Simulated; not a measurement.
# C₃H₄Cl₂Si: a spread of methods and bases

Aim: run C₃H₄Cl₂Si under a spread of inputs, and see what each costs and gives.

Method: the settings change from run to run; program: unnamed code, Gaussian basis.

### 1 The relaxed structure

An earlier PBE0-D4 in a triple-zeta def2 set relaxation fixed the geometry.

SMILES `C#C[Si](C)(Cl)Cl`, 10 atoms, charge 0, spin multiplicity 1.

Atoms are counted from 1 here; the program's logs count them from 0.

Bond lengths: C1–C2 1.205 Å, C1–H7 1.066 Å, C2–Si3 1.813 Å, Si3–C4 1.844 Å, Si3–Cl5 2.045 Å, Si3–Cl6 2.045 Å, C4–H8 1.092 Å, C4–H9 1.092 Å, C4–H10 1.092 Å. Angles: C2–C1–H7 179.7°, C1–C2–Si3 178.2°, C2–Si3–C4 112.1°, C2–Si3–Cl5 108.1°, C2–Si3–Cl6 108.1°, C4–Si3–Cl5 110.1°, C4–Si3–Cl6 110.1°, Cl5–Si3–Cl6 108.3°, Si3–C4–H8 110.0°, Si3–C4–H9 110.3°, Si3–C4–H10 110.0°, H8–C4–H9 108.9°, H8–C4–H10 108.9°, H9–C4–H10 108.9°.

### 2 CAM-B3LYP/cc-pVTZ

Options: finite nuclei, D4 dispersion.

Contents of in.yaml:

```yaml
crystal:
  periodic: [false, false, false]
  atoms:
    - {symbol: C, position_ang: [-0.727473, -2.484416, -0.489767]}
    - {symbol: C, position_ang: [-0.130522, -1.444973, -0.363162]}
    - {symbol: Si, position_ang: [0.720237, 0.142161, -0.153288]}
    - {symbol: C, position_ang: [-0.398743, 1.445425, 0.516148]}
    - {symbol: Cl, position_ang: [1.453793, 0.715255, -1.974371]}
    - {symbol: Cl, position_ang: [2.298754, -0.146043, 1.114821]}
    - {symbol: H, position_ang: [-1.250727, -3.406450, -0.604187]}
    - {symbol: H, position_ang: [-0.785898, 1.139964, 1.490597]}
    - {symbol: H, position_ang: [0.142273, 2.386650, 0.630469]}
    - {symbol: H, position_ang: [-1.238694, 1.601229, -0.164259]}
basis:
  gaussian: {orbitals: cc-pVTZ, nuclear_model: gaussian}
hamiltonian: {xc: {name: CAM-B3LYP}, dispersion: d4}
output: {forces: true}
```

The run is started by

```bash
$ dft run in.yaml --threads 4 --pin off --events-out ev --progress --plain --max-ram 10444MiB
```

Output, cut to the lines that bear on the results:

```text
Functional definition: CAM-B3LYP
  name "CAM-B3LYP"
  cite "Yanai, Tew & Handy, Chem. Phys. Lett. 393, 51 (2004) doi:10.1016/j.cplett.2004.06.011"
  cite "Iikura, Tsuneda, Yanai & Hirao, J. Chem. Phys. 115, 3540 (2001) doi:10.1063/1.1383587"
  cite "Becke, Phys. Rev. A 38, 3098 (1988) doi:10.1103/PhysRevA.38.3098"
  cite "Lee, Yang & Parr, Phys. Rev. B 37, 785 (1988) doi:10.1103/PhysRevB.37.785"
  cite "Vosko, Wilk & Nusair, Can. J. Phys. 58, 1200 (1980) doi:10.1139/p80-159"
[...]
  # Exact exchange under (alpha + beta erf(omega r))/r, Becke's under what is left of 1/r.
[...]
1592 factors; their error is unknown
353 factors; integrals over basis functions are off by at most 1.4e-5 eV
[...]
mean field -36102.48281892 eV, -1326.7417724535 hartree, gradient 3.8e-5 eV, S^2 0.000000; 0 other end points of the search recorded, 0 dependent functions left out
[...]
reference -36102.48296747 eV, -1326.7417779128 hartree; 35, 35 occupied and 213, 213 virtual orbitals, 1592 factors
Total energy: -36102.76355565 eV, -1326.7520893382 hartree
Atom 0 at    -0.727473    -2.484416    -0.489767 Å, force     0.312165     0.542371     0.064729 eV/Å
Atom 1 at    -0.130522    -1.444973    -0.363162 Å, force    -0.425151    -0.731427    -0.087240 eV/Å
Atom 2 at     0.720237     0.142161    -0.153288 Å, force    -0.147097     0.004486     0.041493 eV/Å
Atom 3 at    -0.398743     1.445425     0.516148 Å, force    -0.060651     0.083996     0.040007 eV/Å
Atom 4 at     1.453793     0.715255    -1.974371 Å, force     0.074715     0.060473    -0.174846 eV/Å
Atom 5 at     2.298754    -0.146043     1.114821 Å, force     0.155983    -0.022446     0.122343 eV/Å
Atom 6 at    -1.250727    -3.406450    -0.604187 Å, force     0.060196     0.100585     0.012280 eV/Å
Atom 7 at    -0.785898     1.139964     1.490597 Å, force     0.026154     0.043293    -0.089351 eV/Å
Atom 8 at     0.142273     2.386650     0.630469 Å, force    -0.067238    -0.079047    -0.003621 eV/Å
Atom 9 at    -1.238694     1.601229    -0.164259 Å, force     0.070923    -0.002283     0.074205 eV/Å
Dipole moment:    -0.461164    -0.048298     0.112584 e Å
```

Run time: 6.5 s. Hardware: 4 threads of Arm Neoverse V1, shared host; peak memory 0.97 GiB.

Largest force 0.850 eV/Å, dipole 2.29 D.

### 3 wB97X/6-31G*

Set apart from the defaults: the search for lower states set to full.

Changes to in.yaml since step 2:

```diff
@@ -14,4 +14,5 @@
 basis:
-  gaussian: {orbitals: cc-pVTZ, nuclear_model: gaussian}
-hamiltonian: {xc: {name: CAM-B3LYP}, dispersion: d4}
+  gaussian: {orbitals: "6-31G*"}
+hamiltonian: {xc: {name: wB97X}}
+scf: {lower_state_search: full}
 output: {forces: true}
```

Launched as before.

Output, cut to the lines that bear on the results:

```text
Functional definition: wB97X
  name "wB97X"
  cite "Chai & Head-Gordon, J. Chem. Phys. 128, 084106 (2008) doi:10.1063/1.2834918"
  cite "Becke, J. Chem. Phys. 107, 8554 (1997) doi:10.1063/1.475007"
[...]
  # The coefficients of nought are those of the uniform gas.
[...]
      + exact_x_lr(omega)
[...]
      + integral(e_c_pw_opposite_spin*poly(b97_u_opposite, 1, cos1, cos2, cos3, cos4))
1051 factors; integrals over basis functions are off by at most 6.8e-4 eV
276 factors; integrals over basis functions are off by at most 7.9e-6 eV
[...]
mean field -36098.13992706 eV, -1326.5821741214 hartree, gradient 9.8e-6 eV, S^2 0.000000; 0 other end points of the search recorded, 0 dependent functions left out
[...]
reference -36098.13989928 eV, -1326.5821731007 hartree; 35, 35 occupied and 75, 75 virtual orbitals, 1051 factors
Total energy: -36098.13989928 eV, -1326.5821731007 hartree
Atom 0 at    -0.727473    -2.484416    -0.489767 Å, force    -0.145867    -0.245913    -0.029727 eV/Å
Atom 1 at    -0.130522    -1.444973    -0.363162 Å, force     0.152290     0.262428     0.031952 eV/Å
Atom 2 at     0.720237     0.142161    -0.153288 Å, force    -0.076108    -0.145637    -0.019762 eV/Å
Atom 3 at    -0.398743     1.445425     0.516148 Å, force     0.034691     0.034944     0.000251 eV/Å
Atom 4 at     1.453793     0.715255    -1.974371 Å, force     0.075634     0.080961    -0.171797 eV/Å
Atom 5 at     2.298754    -0.146043     1.114821 Å, force     0.158046    -0.003126     0.129580 eV/Å
Atom 6 at    -1.250727    -3.406450    -0.604187 Å, force    -0.070295    -0.134805    -0.017760 eV/Å
Atom 7 at    -0.785898     1.139964     1.490597 Å, force    -0.047720     0.006359     0.081181 eV/Å
Atom 8 at     0.142273     2.386650     0.630469 Å, force    -0.001462     0.106319     0.030049 eV/Å
Atom 9 at    -1.238694     1.601229    -0.164259 Å, force    -0.079209     0.038468    -0.033968 eV/Å
Dipole moment:    -0.566213    -0.079193     0.132703 e Å
```

It took 4.4 s on 4 threads of Arm Neoverse V1, shared host; peak memory 0.57 GiB.

Largest force 0.305 eV/Å, dipole 2.82 D.

### 4 B97/ANO-RCC-VTZP

Set apart from the defaults: atoms shaken by 0.15 Å.

Contents of in.yaml:

```yaml
crystal:
  periodic: [false, false, false]
  atoms:
    - {symbol: C, position_ang: [-0.664701, -2.625707, -0.762213]}
    - {symbol: C, position_ang: [-0.126620, -1.380790, -0.267469]}
    - {symbol: Si, position_ang: [0.804667, 0.159587, -0.382683]}
    - {symbol: C, position_ang: [-0.334084, 1.555778, 0.483985]}
    - {symbol: Cl, position_ang: [1.697138, 0.893144, -2.109599]}
    - {symbol: Cl, position_ang: [2.301918, 0.039132, 1.002605]}
    - {symbol: H, position_ang: [-1.169446, -3.161544, -0.379320]}
    - {symbol: H, position_ang: [-0.907448, 1.362423, 1.422296]}
    - {symbol: H, position_ang: [0.179127, 2.379342, 0.589246]}
    - {symbol: H, position_ang: [-1.055059, 1.449947, -0.086296]}
basis:
  gaussian: {orbitals: ANO-RCC-VTZP}
hamiltonian: {xc: {name: B97}}
```

The command is unchanged.

Output, cut to the lines that bear on the results:

```text
Functional definition: B97
  name "B97"
  cite "Becke, J. Chem. Phys. 107, 8554 (1997) doi:10.1063/1.475007"
[...]
      + integral(e_c_pw_opposite_spin*poly(b97_u_opposite, cos0, cos1, cos2))
1891 factors; their error is unknown
[...]
mean field -36187.59987082 eV, -1329.8697664163 hartree, gradient 2.7e-5 eV, S^2 0.000000; 0 other end points of the search recorded, 0 dependent functions left out
reference -36187.59991364 eV, -1329.8697679901 hartree; 35, 35 occupied and 213, 213 virtual orbitals, 1891 factors
Total energy: -36187.59991364 eV, -1329.8697679901 hartree
Relativity: scalar
```

Wall time 14 s (4 threads of Arm Neoverse V1, shared host); peak memory 0.84 GiB.

### 5 B97M-V/x2c-TZVPPall

Options: unrestricted orbitals, a grid of angular degree 23, finite nuclei, high accuracy.

Contents of in.yaml:

```yaml
crystal:
  periodic: [false, false, false]
  atoms:
    - {symbol: C, position_ang: [-0.727473, -2.484416, -0.489767]}
    - {symbol: C, position_ang: [-0.130522, -1.444973, -0.363162]}
    - {symbol: Si, position_ang: [0.720237, 0.142161, -0.153288]}
    - {symbol: C, position_ang: [-0.398743, 1.445425, 0.516148]}
    - {symbol: Cl, position_ang: [1.453793, 0.715255, -1.974371]}
    - {symbol: Cl, position_ang: [2.298754, -0.146043, 1.114821]}
    - {symbol: H, position_ang: [-1.250727, -3.406450, -0.604187]}
    - {symbol: H, position_ang: [-0.785898, 1.139964, 1.490597]}
    - {symbol: H, position_ang: [0.142273, 2.386650, 0.630469]}
    - {symbol: H, position_ang: [-1.238694, 1.601229, -0.164259]}
basis:
  gaussian: {orbitals: x2c-TZVPPall, final_grid: {core_spheres: 8, valence_spheres: 7, degree: 23}, nuclear_model: gaussian}
magnetization: {spin_polarized: true, initial_magnetization: 0}
hamiltonian: {xc: {name: B97M-V}}
accuracy: high
```

The command is unchanged.

Output, cut to the lines that bear on the results:

```text
Functional definition: B97M-V
  name "B97M-V"
  cite "Mardirossian & Head-Gordon, J. Chem. Phys. 142, 074111 (2015) doi:10.1063/1.4907719"
  cite "Becke, J. Chem. Phys. 107, 8554 (1997) doi:10.1063/1.475007"
  cite "Vydrov & Van Voorhis, J. Chem. Phys. 133, 244103 (2010) doi:10.1063/1.3521275"
  # Of w^i u^j: cxij and so on, Table III.
[...]
  gx(w, u) = cx00 + cx01*u + cx02*u^2 + (cx10 + cx11*u)*w
  gss(w, u) = css00 + css02*u^2 + css10*w + (css32*w^3 + css42*w^4)*u^2
  gos(w, u) = cos00 + cos01*u + cos03*u^3 + cos10*w + cos32*w^3*u^2
[...]
      + integral(e_c_pw_mod_opposite_spin*gos(b97_w_opposite, b97_u_opposite)) + vv10(b, c)
4472 factors; integrals over basis functions are off by at most 4.1e-8 eV
[...]
mean field -36189.21082989 eV, -1329.9289680704 hartree, gradient 8.8e-8 eV, S^2 0.000000; 0 other end points of the search recorded, 0 dependent functions left out
reference -36189.21083615 eV, -1329.9289683004 hartree; 35, 35 occupied and 240, 240 virtual orbitals, 4472 factors
Total energy: -36189.21083615 eV, -1329.9289683004 hartree
Relativity: scalar
```

Run time: 34 s. Hardware: 4 threads of Arm Neoverse V1, shared host; peak memory 1.9 GiB.

⟨S²⟩ 0.000.

### 6 wB97X-V/6-31G

Set apart from the defaults: charge +1, multiplicity 2, relativity set to scalar, the search for lower states set to light.

Changes to in.yaml since step 5:

```diff
@@ -14,5 +14,7 @@
 basis:
-  gaussian: {orbitals: x2c-TZVPPall, final_grid: {core_spheres: 8, valence_spheres: 7, degree: 23}, nuclear_model: gaussian}
-magnetization: {spin_polarized: true, initial_magnetization: 0}
-hamiltonian: {xc: {name: B97M-V}}
-accuracy: high
+  gaussian: {orbitals: 6-31G}
+total_charge: 1
+magnetization: {spin_polarized: true, initial_magnetization: 1}
+hamiltonian: {xc: {name: wB97X-V}, pseudopotentials: {relativity: scalar}}
+scf: {lower_state_search: light}
+output: {forces: true}
```

The command is unchanged.

Output, cut to the lines that bear on the results:

```text
Functional definition: wB97X-V
  name "wB97X-V"
  cite "Mardirossian & Head-Gordon, Phys. Chem. Chem. Phys. 16, 9904 (2014) doi:10.1039/C3CP54374A"
  cite "Becke, J. Chem. Phys. 107, 8554 (1997) doi:10.1063/1.475007"
  cite "Vydrov & Van Voorhis, J. Chem. Phys. 133, 244103 (2010) doi:10.1063/1.3521275"
[...]
      + integral(e_c_pw_opposite_spin*poly(b97_u_opposite, cos0, cos1)) + vv10(b, c)
932 factors; integrals over basis functions are off by at most 2.1e-4 eV
314 factors; integrals over basis functions are off by at most 3.5e-6 eV
[...]
mean field -36162.57637250 eV, -1328.9501698149 hartree, gradient 7.2e-9 eV, S^2 0.755331; 6 other end points of the search recorded, 0 dependent functions left out
[...]
reference -36162.57637087 eV, -1328.9501697548 hartree; 35, 34 occupied and 39, 40 virtual orbitals, 932 factors
Total energy: -36162.57637087 eV, -1328.9501697548 hartree
Relativity: scalar
Atom 0 at    -0.727473    -2.484416    -0.489767 Å, force    -2.396143    -4.290522    -0.542379 eV/Å
Atom 1 at    -0.130522    -1.444973    -0.363162 Å, force     2.090064     3.100185     0.292889 eV/Å
Atom 2 at     0.720237     0.142161    -0.153288 Å, force    -0.817249     1.984149     0.778478 eV/Å
Atom 3 at    -0.398743     1.445425     0.516148 Å, force    -0.420460    -0.133384     0.077725 eV/Å
Atom 4 at     1.453793     0.715255    -1.974371 Å, force     0.545225     0.137458    -1.925536 eV/Å
Atom 5 at     2.298754    -0.146043     1.114821 Å, force     1.406203    -0.739851     1.222944 eV/Å
Atom 6 at    -1.250727    -3.406450    -0.604187 Å, force    -0.226110    -0.401964    -0.049673 eV/Å
Atom 7 at    -0.785898     1.139964     1.490597 Å, force    -0.090191     0.101330     0.150715 eV/Å
Atom 8 at     0.142273     2.386650     0.630469 Å, force     0.045323     0.094020     0.013857 eV/Å
Atom 9 at    -1.238694     1.601229    -0.164259 Å, force    -0.136663     0.148579    -0.019021 eV/Å
Dipole moment:    -1.377640    -1.146244     0.056885 e Å
```

It took 53 s on 4 threads of Arm Neoverse V1, shared host; peak memory 0.57 GiB.

Largest force 4.944 eV/Å, ⟨S²⟩ 0.755.

### 7 HSE06/ANO-RCC-VTZP

Changes to in.yaml since step 6:

```diff
@@ -14,7 +14,4 @@
 basis:
-  gaussian: {orbitals: 6-31G}
-total_charge: 1
-magnetization: {spin_polarized: true, initial_magnetization: 1}
-hamiltonian: {xc: {name: wB97X-V}, pseudopotentials: {relativity: scalar}}
-scf: {lower_state_search: light}
+  gaussian: {orbitals: ANO-RCC-VTZP}
+hamiltonian: {xc: {name: HSE06}}
 output: {forces: true}
```

Same command.

Output, cut to the lines that bear on the results:

```text
Functional definition: HSE06
  name "HSE06"
  cite "Heyd, Scuseria & Ernzerhof, J. Chem. Phys. 118, 8207 (2003) doi:10.1063/1.1564060"
  cite "Krukau, Vydrov, Izmaylov & Scuseria, J. Chem. Phys. 125, 224106 (2006) doi:10.1063/1.2404663"
  cite "Heyd & Scuseria, J. Chem. Phys. 120, 7274 (2004) doi:10.1063/1.1668634"
  cite "Ernzerhof & Perdew, J. Chem. Phys. 109, 3313 (1998) doi:10.1063/1.476928"
  cite "Perdew, Burke & Ernzerhof, Phys. Rev. Lett. 77, 3865 (1996) doi:10.1103/PhysRevLett.77.3865"
  parent pbe
[...]
  # The whole range is PBE's own exchange, as in plane waves. The composition of these papers is wPBEh.
[...]
1980 factors; their error is unknown
126 factors; integrals over basis functions are off by at most 1.1e-6 eV
[...]
Relativity: scalar
Atom 0 at    -0.727473    -2.484416    -0.489767 Å, force    -0.004787    -0.009505    -0.002419 eV/Å
Atom 1 at    -0.130522    -1.444973    -0.363162 Å, force    -0.036905    -0.070456    -0.009136 eV/Å
Atom 2 at     0.720237     0.142161    -0.153288 Å, force    -0.080603    -0.008372     0.019732 eV/Å
Atom 3 at    -0.398743     1.445425     0.516148 Å, force    -0.039170     0.057910     0.026857 eV/Å
Atom 4 at     1.453793     0.715255    -1.974371 Å, force     0.045141     0.030336    -0.099061 eV/Å
Atom 5 at     2.298754    -0.146043     1.114821 Å, force     0.090297    -0.015759     0.066079 eV/Å
Atom 6 at    -1.250727    -3.406450    -0.604187 Å, force     0.018069     0.027668     0.003419 eV/Å
Atom 7 at    -0.785898     1.139964     1.490597 Å, force     0.007256     0.011816    -0.025263 eV/Å
Atom 8 at     0.142273     2.386650     0.630469 Å, force    -0.019183    -0.022618    -0.001042 eV/Å
Atom 9 at    -1.238694     1.601229    -0.164259 Å, force     0.019884    -0.001019     0.020834 eV/Å
Dipole moment:    -0.456329    -0.045315     0.112092 e Å
```

It took 16 s on 4 threads of Arm Neoverse V1, shared host; peak memory 1.3 GiB.

Largest force 0.113 eV/Å, dipole 2.27 D.

### 8 r2SCAN50/aug-cc-pVTZ

Changes to in.yaml since step 7:

```diff
@@ -14,4 +14,4 @@
 basis:
-  gaussian: {orbitals: ANO-RCC-VTZP}
-hamiltonian: {xc: {name: HSE06}}
+  gaussian: {orbitals: aug-cc-pVTZ}
+hamiltonian: {xc: {name: r2SCAN50}}
 output: {forces: true}
```

Same command.

Output, cut to the lines that bear on the results:

```text
Functional definition: r2SCAN50
  name "r2SCAN50"
  cite "Bursch, Neugebauer, Ehlert & Grimme, J. Chem. Phys. 156, 134105 (2022) doi:10.1063/5.0086040"
  cite "Furness, Kaplan, Ning, Perdew & Sun, J. Phys. Chem. Lett. 11, 8208 (2020) doi:10.1021/acs.jpclett.0c02405"
  cite "Furness, Kaplan, Ning, Perdew & Sun, J. Phys. Chem. Lett. 11, 9248 (2020) doi:10.1021/acs.jpclett.0c03077"
  parent r2scan
[...]
2133 factors; their error is unknown
[...]
mean field -36098.19188610 eV, -1326.5840835809 hartree, gradient 1.6e-5 eV, S^2 0.000000; 0 other end points of the search recorded, 0 dependent functions left out
[...]
reference -36098.19190176 eV, -1326.5840841566 hartree; 35, 35 occupied and 345, 345 virtual orbitals, 2133 factors
Total energy: -36098.19190176 eV, -1326.5840841566 hartree
Atom 0 at    -0.727473    -2.484416    -0.489767 Å, force     0.483285     0.837274     0.099995 eV/Å
Atom 1 at    -0.130522    -1.444973    -0.363162 Å, force    -0.628176    -1.098082    -0.133942 eV/Å
Atom 2 at     0.720237     0.142161    -0.153288 Å, force    -0.045083     0.081120     0.034961 eV/Å
Atom 3 at    -0.398743     1.445425     0.516148 Å, force    -0.090630     0.121188     0.058576 eV/Å
Atom 4 at     1.453793     0.715255    -1.974371 Å, force    -0.030057    -0.031954     0.108620 eV/Å
Atom 5 at     2.298754    -0.146043     1.114821 Å, force    -0.081961     0.020877    -0.081074 eV/Å
Atom 6 at    -1.250727    -3.406450    -0.604187 Å, force     0.180586     0.314898     0.039259 eV/Å
Atom 7 at    -0.785898     1.139964     1.490597 Å, force     0.118384     0.088791    -0.294268 eV/Å
Atom 8 at     0.142273     2.386650     0.630469 Å, force    -0.160836    -0.284287    -0.035219 eV/Å
Atom 9 at    -1.238694     1.601229    -0.164259 Å, force     0.254488    -0.049825     0.203091 eV/Å
Dipole moment:    -0.471934    -0.056278     0.113302 e Å
```

It took 22 s on 4 threads of Arm Neoverse V1, shared host; peak memory 2.1 GiB.

Largest force 1.272 eV/Å, dipole 2.35 D.

### 9 r2SCANh/cc-pVTZ

This run has charge -1, multiplicity 2, a grid of angular degree 11.

Changes to in.yaml since step 8:

```diff
@@ -14,4 +14,5 @@
 basis:
-  gaussian: {orbitals: aug-cc-pVTZ}
-hamiltonian: {xc: {name: r2SCAN50}}
-output: {forces: true}
+  gaussian: {orbitals: cc-pVTZ, final_grid: {core_spheres: 5, valence_spheres: 4, degree: 11}}
+total_charge: -1
+magnetization: {spin_polarized: true, initial_magnetization: 1}
+hamiltonian: {xc: {name: r2SCANh}}
```

Same command.

Output, cut to the lines that bear on the results:

```text
Functional definition: r2SCANh
  name "r2SCANh"
  cite "Bursch, Neugebauer, Ehlert & Grimme, J. Chem. Phys. 156, 134105 (2022) doi:10.1063/5.0086040"
  cite "Furness, Kaplan, Ning, Perdew & Sun, J. Phys. Chem. Lett. 11, 8208 (2020) doi:10.1021/acs.jpclett.0c02405"
  cite "Furness, Kaplan, Ning, Perdew & Sun, J. Phys. Chem. Lett. 11, 9248 (2020) doi:10.1021/acs.jpclett.0c03077"
  parent r2scan
[...]
1553 factors; their error is unknown
[...]
mean field -36097.78254931 eV, -1326.5690407314 hartree, gradient 7.4e-6 eV, S^2 0.757585; 4 other end points of the search recorded, 0 dependent functions left out
reference -36097.78255930 eV, -1326.5690410985 hartree; 36, 35 occupied and 212, 213 virtual orbitals, 1553 factors
Total energy: -36097.78255930 eV, -1326.5690410985 hartree
```

Wall time 65 s (4 threads of Arm Neoverse V1, shared host); peak memory 1.5 GiB.

⟨S²⟩ 0.758.

### 10 r2SCAN/cc-pVTZ-DK

This run has D3(BJ) with three-body dispersion.

Changes to in.yaml since step 9:

```diff
@@ -14,5 +14,3 @@
 basis:
-  gaussian: {orbitals: cc-pVTZ, final_grid: {core_spheres: 5, valence_spheres: 4, degree: 11}}
-total_charge: -1
-magnetization: {spin_polarized: true, initial_magnetization: 1}
-hamiltonian: {xc: {name: r2SCANh}}
+  gaussian: {orbitals: cc-pVTZ-DK}
+hamiltonian: {xc: {name: r2SCAN}, dispersion: d3bjatm}
```

Same command.

Output:

```text
Functional definition: r2SCAN
  name "r2SCAN"
  cite "Furness, Kaplan, Ning, Perdew & Sun, J. Phys. Chem. Lett. 11, 8208 (2020) doi:10.1021/acs.jpclett.0c02405"
  cite "Furness, Kaplan, Ning, Perdew & Sun, J. Phys. Chem. Lett. 11, 9248 (2020) doi:10.1021/acs.jpclett.0c03077"
  parent r2scan
  parameter k0 = 0.174
  parameter k1 = 0.065
  parameter a1 = 4.9479
  exchange = r2scan_x(k0 = k0, k1 = k1, a1 = a1)
  correlation = r2scan_c
1560 factors; their error is unknown
mean field evaluation 1: about -36182.9452 eV, gradient 7.0e1 eV
mean field evaluation 2: about -36175.1526 eV, gradient 8.3e1 eV
mean field evaluation 4: about -36194.0607 eV, gradient 5.2e0 eV
mean field evaluation 8: about -36194.1274 eV, gradient 3.2e-1 eV
mean field evaluation 16: about -36194.0699 eV, gradient 2.8e-4 eV
mean field -36194.06993384 eV, -1330.1075368468 hartree, gradient 3.1e-5 eV, S^2 0.000000; 0 other end points of the search recorded, 0 dependent functions left out
reference -36194.06994541 eV, -1330.1075372722 hartree; 35, 35 occupied and 213, 213 virtual orbitals, 1560 factors
Total energy: -36194.16011349 eV, -1330.1108508879 hartree
Relativity: scalar
```

Run time: 6 s. Hardware: 4 threads of Arm Neoverse V1, shared host; peak memory 0.57 GiB.

### 11 The runs in one table

| level | charge | multiplicity | geometry | functions | energy (eV) | time |
| --- | --- | --- | --- | --- | --- | --- |
| CAM-B3LYP/cc-pVTZ | 0 | 1 | relaxed | 248 | -36102.764 | 6.5 s |
| wB97X/6-31G* | 0 | 1 | relaxed | 110 | -36098.140 | 4.4 s |
| B97/ANO-RCC-VTZP | 0 | 1 | shaken | 248 | -36187.600 | 14 s |
| B97M-V/x2c-TZVPPall | 0 | 1 | relaxed | 275 | -36189.211 | 34 s |
| wB97X-V/6-31G | 1 | 2 | relaxed | 74 | -36162.576 | 53 s |
| HSE06/ANO-RCC-VTZP | 0 | 1 | relaxed | 248 | -36182.596 | 16 s |
| r2SCAN50/aug-cc-pVTZ | 0 | 1 | relaxed | 380 | -36098.192 | 22 s |
| r2SCANh/cc-pVTZ | -1 | 2 | relaxed | 248 | -36097.783 | 65 s |
| r2SCAN/cc-pVTZ-DK | 0 | 1 | relaxed | 248 | -36194.160 | 6 s |

### 12 Summary of results

| quantity | value |
| --- | --- |
| runs | 9 |
| quickest | wB97X/6-31G*, 4.4 s |
| slowest | r2SCANh/cc-pVTZ, 65 s |
| spread of total energies, same state and geometry | 96.0 eV |
| dipole, same state and geometry | 2.27 to 2.82 D |

In words: Run time spans a factor of 15, from wB97X/6-31G* to r2SCANh/cc-pVTZ. The jobs differ in tasks and options as well as level. The totals spread over 96 eV; they can't be compared across methods or bases. Some of these runs are scalar-relativistic and others not, which shifts the totals of all-electron atoms past neon by several eV an atom and more; core potentials, where a basis has them, take the core out of the total altogether. At the PBE0-D4/def2-TZVP geometry and in the same state, the sound runs without point charges leave forces up to 1.27 eV/Å (r2SCAN50/aug-cc-pVTZ). At that geometry and state the dipole changes by 24 % between the lowest and highest value.
